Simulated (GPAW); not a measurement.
Runs of GPAW 26.7.0 on InSb3. Symmetry: Fm-3m, No. 225, cubic system. The conventional cell has a = 7.589 Å, b = 7.589 Å, c = 7.589 Å, α = 90.00°, β = 90.00°, γ = 90.00°. Sb (site symmetry m-3m) has 8 Sb at 3.29 Å as nearest neighbours. Sb (site symmetry -43m) has 4 In at 3.29 Å and 4 Sb at 3.29 Å as nearest neighbours. In (site symmetry m-3m) has 8 Sb at 3.29 Å as nearest neighbours. The cell comes from a database or a generator and needn't be the stable form of this composition.

```tsv
level	gap on the mesh (eV)	pressure (GPa)	relaxed volume (Å³/atom)
PBEsol+D3	none	0.0	25.12
PBEsol+D3(BJ)+ATM	none	0.0	(a)
PBEsol	none	-0.1	(b)
PBEsol+D4	none	0.0	24.93
PBEsol+D3(BJ)	none	0.0	24.45
```

Alike in all rows: task relaxation of cell and atoms; potentials or basis PAW data sets generated in the run's folder for this functional, pw; no spin polarisation; cell relaxed; k mesh 5 × 5 × 5; cutoff (eV) 600; smearing fermi-dirac 0.05 eV.

Q: Fill in the values left out.

A: (a) 24.58; (b) 25.68.

Caveats: the real-space grid changes only in steps as the cell moves; pairwise dispersion overbinds metals, which lowers pressure and volume (some runs).

A k mesh can miss the band edges, and the runs leave out spin-orbit coupling on In, Sb.

A gap of «none» marks a metal or a gap under the smearing width.

Cost: 5 timed runs behind this (inputs of 4 atoms) needed 1.7 to 3.6 min of wall time each (median 2.2 min), on one thread of Arm Neoverse V2. Of these: PBEsol cell relaxation, 1.7 min; PBEsol+D3 cell relaxation, 2.1 min; PBEsol+D3(BJ) cell relaxation, 2.2 min; PBEsol+D4 cell relaxation, 3.6 min. The times give a sense of scale, and aren't a controlled comparison. The hosts were shared with other jobs.
